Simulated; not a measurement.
**GaPHS (doublet): correlated methods under varied settings at distance P1–Ga2 = 3.629 Å**

What do other methods and options give for GaPHS (doublet) at this geometry, and how long do they take?

Computed with an electronic-structure code, Gaussian basis. Level: the settings change from run to run.

49 further runs of the same task are left out: 7 for a known fault of the program, 4 for a mislabelled method, 30 that didn't finish, 8 set aside as unsound or not needed.

## Step 1: The system

The geometry derives from a PBE0/def2-TZVP stationary point (not a proven minimum). One bond is set to the value named and the two fragments are kept rigid. No spin-orbit coupling is included. The filled d shell of Ga may be among the frozen orbitals whatever the setting's name suggests; the logs give the count.

4 atoms, charge 0, spin multiplicity 2.

Atoms are counted from 1 here; the program's logs count them from 0.

Bond lengths: P1–H4 1.428 Å, Ga2–S3 2.019 Å.

As a file:

```xyz
4
GaHPS
P     0.0000   -0.4234    2.3103
Ga    0.0000   -0.2959   -1.3164
S     0.0000   -0.2846   -3.3355
H     0.0000    1.0039    2.3416
```

## Step 2: BCCD(T) on UHF/cc-pVDZ

Contents of in.yaml:

```yaml
crystal:
  periodic: [false, false, false]
  atoms:
    - {symbol: P, position_ang: [-0.000007, -0.423379, 2.310330]}
    - {symbol: Ga, position_ang: [0.000013, -0.295922, -1.316432]}
    - {symbol: S, position_ang: [0.000000, -0.284557, -3.335481]}
    - {symbol: H, position_ang: [-0.000006, 1.003858, 2.341583]}
basis:
  gaussian: {orbitals: cc-pVDZ}
magnetization: {spin_polarized: true, initial_magnetization: 1}
correlation: {method: bccd_t, electrons: outside_noble_gas}
```

Launch:

```
$ dft run in.yaml --threads 1 --pin off --events-out ev --progress --plain --max-ram 2393MiB
```

Log, shortened:

```text
Functional definition: HF
  name "HF"
  cite "Fock, Z. Phys. 61, 126 (1930) doi:10.1007/BF01340294"
  parent pbe
[...]
754 factors; integrals over basis functions are off by at most 9.7e-4 eV
[...]
mean field -72437.96079045 eV, -2662.0459588355 hartree, gradient 2.7e-6 eV, S^2 1.676044; 26 other end points of the search recorded, 0 dependent functions left out
determinant -72437.96079045 eV, -2662.0459588355 hartree, with singles and doubles -72445.92220122 eV, -2662.3385352851 hartree
determinant -72437.49765993 eV, -2662.0289391030 hartree, with singles and doubles -72445.51958983 eV, -2662.3237395892 hartree
determinant -72437.24470191 eV, -2662.0196430671 hartree, with singles and doubles -72444.86668689 eV, -2662.2997458489 hartree
determinant -72437.24430909 eV, -2662.0196286315 hartree, with singles and doubles -72444.86595957 eV, -2662.2997191202 hartree
determinant -72437.10680464 eV, -2662.0145754362 hartree, with singles and doubles -72445.06269419 eV, -2662.3069489843 hartree
determinant -72436.76010467 eV, -2662.0018344471 hartree, with singles and doubles -72444.43222547 eV, -2662.2837796861 hartree
determinant -72436.75979282 eV, -2662.0018229868 hartree, with singles and doubles -72444.43153411 eV, -2662.2837542792 hartree
determinant -72436.74009612 eV, -2662.0010991465 hartree, with singles and doubles -72444.41433422 eV, -2662.2831221949 hartree
determinant -72436.73959243 eV, -2662.0010806363 hartree, with singles and doubles -72444.41310534 eV, -2662.2830770343 hartree
determinant -72435.85842858 eV, -2661.9686984621 hartree, with singles and doubles -72444.28995258 eV, -2662.2785512538 hartree
determinant -72435.79760605 eV, -2661.9664632753 hartree, with singles and doubles -72444.25775840 eV, -2662.2773681397 hartree
determinant -72435.12014426 eV, -2661.9415670135 hartree, with singles and doubles -72442.13450826 eV, -2662.1993401363 hartree
determinant -72435.06465488 eV, -2661.9395278165 hartree, with singles and doubles -72442.03460195 eV, -2662.1956686468 hartree
determinant -72434.91647694 eV, -2661.9340823776 hartree, with singles and doubles -72443.16513743 eV, -2662.2372150596 hartree
determinant -72434.91368903 eV, -2661.9339799239 hartree, with singles and doubles -72443.16463922 eV, -2662.2371967508 hartree
determinant -72437.96079045 eV, -2662.0459588355 hartree, with singles and doubles -72445.93538707 eV, -2662.3390198561 hartree
determinant -72437.49765993 eV, -2662.0289391030 hartree, with singles and doubles -72445.57691415 eV, -2662.3258462193 hartree
24 core orbitals not correlated: weight in the atoms' cores, before any rotation towards them, 0.990 or more for the frozen orbitals, at most 0.009 for the correlated occupied ones
reference -72437.96079045 eV, -2662.0459588355 hartree; 8, 7 occupied and 36, 37 virtual orbitals, 754 factors
second order -6.84480907 eV of doubles, -0.00000000 eV of singles
cycle   1  -7.94008018 eV  change    3.5e-2 eV  update   2.3e-2
[...]
cycle  14  -7.94203787 eV  change   -1.4e-6 eV  update   1.3e-5
perturbative correction -0.36009767 eV, -0.0132333452 hartree
Total energy: -72446.26292598 eV, -2662.3510566891 hartree
```

Run time: 62 s. Hardware: 1 thread of Arm Neoverse V1, shared host.

From the report: ⟨S²⟩ of the determinant 1.676 (pure doublet: 0.75); correlation -8.3021 eV; largest double amplitude 0.11. The determinant is far from a pure spin state, so its energy mixes those of several spin states (harmless only where they are near-degenerate, as at dissociation).

## Step 3: CCSD(T) on UHF/cc-pVDZ

Changes to in.yaml since step 2:

```diff
@@ -10,2 +10,3 @@
 magnetization: {spin_polarized: true, initial_magnetization: 1}
-correlation: {method: bccd_t, electrons: outside_noble_gas}
+correlation: {method: ccsd_t, electrons: outside_noble_gas}
+scf: {omitted_lower_state_checks: [cluster_reference]}
```

Launched as before.

Log, shortened:

```text
Functional definition: HF
  name "HF"
  cite "Fock, Z. Phys. 61, 126 (1930) doi:10.1007/BF01340294"
  parent pbe
[...]
754 factors; integrals over basis functions are off by at most 9.7e-4 eV
[...]
mean field -72437.96079045 eV, -2662.0459588355 hartree, gradient 2.7e-6 eV, S^2 1.676044; 14 other end points of the search recorded, 0 dependent functions left out
24 core orbitals not correlated: weight in the atoms' cores, before any rotation towards them, 0.990 or more for the frozen orbitals, at most 0.009 for the correlated occupied ones
reference -72437.96079045 eV, -2662.0459588355 hartree; 8, 7 occupied and 36, 37 virtual orbitals, 754 factors
second order -6.84480907 eV of doubles, -0.00000000 eV of singles
cycle   1  -7.52789658 eV  change   -6.8e-1 eV  update   1.1e-1
[...]
cycle  16  -7.97458669 eV  change    7.9e-6 eV  update   1.2e-5
perturbative correction -0.32168164 eV, -0.0118215824 hartree
Total energy: -72446.25705878 eV, -2662.3508410735 hartree
Checks for a lower state left out: cluster_reference
```

Run time: 16 s. Hardware: 1 thread of Arm Neoverse V1, shared host.

From the report: ⟨S²⟩ of the determinant 1.676 (pure doublet: 0.75); correlation -8.2963 eV; T1 0.030; largest double amplitude 0.10. The determinant is far from a pure spin state, so its energy mixes those of several spin states (harmless only where they are near-degenerate, as at dissociation).

## Step 4: HF/cc-pVDZ

Changes to in.yaml since step 3:

```diff
@@ -10,3 +10,3 @@
 magnetization: {spin_polarized: true, initial_magnetization: 1}
-correlation: {method: ccsd_t, electrons: outside_noble_gas}
-scf: {omitted_lower_state_checks: [cluster_reference]}
+hamiltonian: {xc: hf}
+output: {forces: true, orbitals: {seedname: orbitals}}
```

Launched as before.

Log, shortened:

```text
Functional definition: HF
  name "HF"
  cite "Fock, Z. Phys. 61, 126 (1930) doi:10.1007/BF01340294"
  parent pbe
[...]
754 factors; integrals over basis functions are off by at most 9.7e-4 eV
[...]
mean field -72437.96079045 eV, -2662.0459588355 hartree, gradient 3.7e-5 eV, S^2 1.676043; 9 other end points of the search recorded, 0 dependent functions left out
[...]
reference -72437.96079045 eV, -2662.0459588355 hartree; 32, 31 occupied and 36, 37 virtual orbitals, 754 factors
Total energy: -72437.96079045 eV, -2662.0459588355 hartree
Atom 0 at    -0.000007    -0.423379     2.310330 Å, force     0.000001     0.070738    -0.201892 eV/Å
Atom 1 at     0.000013    -0.295922    -1.316432 Å, force     0.000006    -0.005243     1.453436 eV/Å
Atom 2 at     0.000000    -0.284557    -3.335481 Å, force    -0.000007     0.002179    -1.246178 eV/Å
Atom 3 at    -0.000006     1.003858     2.341583 Å, force     0.000000    -0.067675    -0.005365 eV/Å
Dipole moment:     0.000005     0.111759     0.958153 e Å
```

Run time: 16 s. Hardware: 1 thread of Arm Neoverse V1, shared host.

From the report: ⟨S²⟩ of the determinant 1.676 (pure doublet: 0.75). The determinant is far from a pure spin state, so its energy mixes those of several spin states (harmless only where they are near-degenerate, as at dissociation).

## Step 5: CCSD(T)/def2-SVP

Changes to in.yaml since step 4:

```diff
@@ -8,5 +8,5 @@
 basis:
-  gaussian: {orbitals: cc-pVDZ}
+  gaussian: {orbitals: def2-SVP}
 magnetization: {spin_polarized: true, initial_magnetization: 1}
-hamiltonian: {xc: hf}
-output: {forces: true, orbitals: {seedname: orbitals}}
+hamiltonian: {xc: {name: PBE}}
+correlation: {method: ccsd_t, electrons: outside_noble_gas}
```

The command is unchanged.

Log, shortened:

```text
Functional definition: PBE
  name "PBE"
  cite "Perdew, Burke & Ernzerhof, Phys. Rev. Lett. 77, 3865 (1996) doi:10.1103/PhysRevLett.77.3865"
  parent pbe
[...]
688 factors; integrals over basis functions are off by at most 1.4e-3 eV
[...]
mean field -72486.68164015 eV, -2663.8364170379 hartree, gradient 2.2e-6 eV, S^2 1.063910; 6 other end points of the search recorded, 0 dependent functions left out
24 core orbitals not correlated: weight in the atoms' cores, before any rotation towards them, 0.989 or more for the frozen orbitals, at most 0.008 for the correlated occupied ones
reference -72423.67894485 eV, -2661.5211106903 hartree; 8, 7 occupied and 41, 42 virtual orbitals, 688 factors
second order -7.96349908 eV of doubles, -0.67461456 eV of singles
cycle   1  -8.60205468 eV  change    3.7e-2 eV  update   1.5e-1
[...]
cycle  17  -9.19716319 eV  change    3.9e-6 eV  update   1.0e-5
perturbative correction -0.43820729 eV, -0.0161038209 hartree
Total energy: -72433.31431532 eV, -2661.8752040243 hartree
```

Wall time 15 s (1 thread of Arm Neoverse V1, shared host).

From the report: ⟨S²⟩ of the determinant 1.064 (pure doublet: 0.75); correlation -9.6354 eV; T1 0.052; largest double amplitude 0.14. The orbitals are Kohn-Sham ones, so correlation energy and T1 don't compare with those on Hartree-Fock orbitals.

## Step 6: All runs side by side

```tsv
level	correlated	functions	energy (eV)	time
BCCD(T) on UHF/cc-pVDZ	outside noble gas	68	-72446.2629	62 s
CCSD(T) on UHF/cc-pVDZ	outside noble gas	68	-72446.2571	16 s
HF/cc-pVDZ		68	-72437.9608	16 s
CCSD(T)/def2-SVP (on PBE orbitals)	outside noble gas	73	-72433.3143	15 s
```

## Step 7: Summary of results

| quantity | value |
| --- | --- |
| runs | 4 |
| quickest | CCSD(T)/def2-SVP (on PBE orbitals), 15 s |
| slowest | BCCD(T) on UHF/cc-pVDZ, 62 s |

Total energies in different bases, with other cores or another treatment of relativity can't be set against each other. BCCD(T) on UHF/cc-pVDZ took 4 times as long as CCSD(T)/def2-SVP (on PBE orbitals); the jobs differ in more than the method.
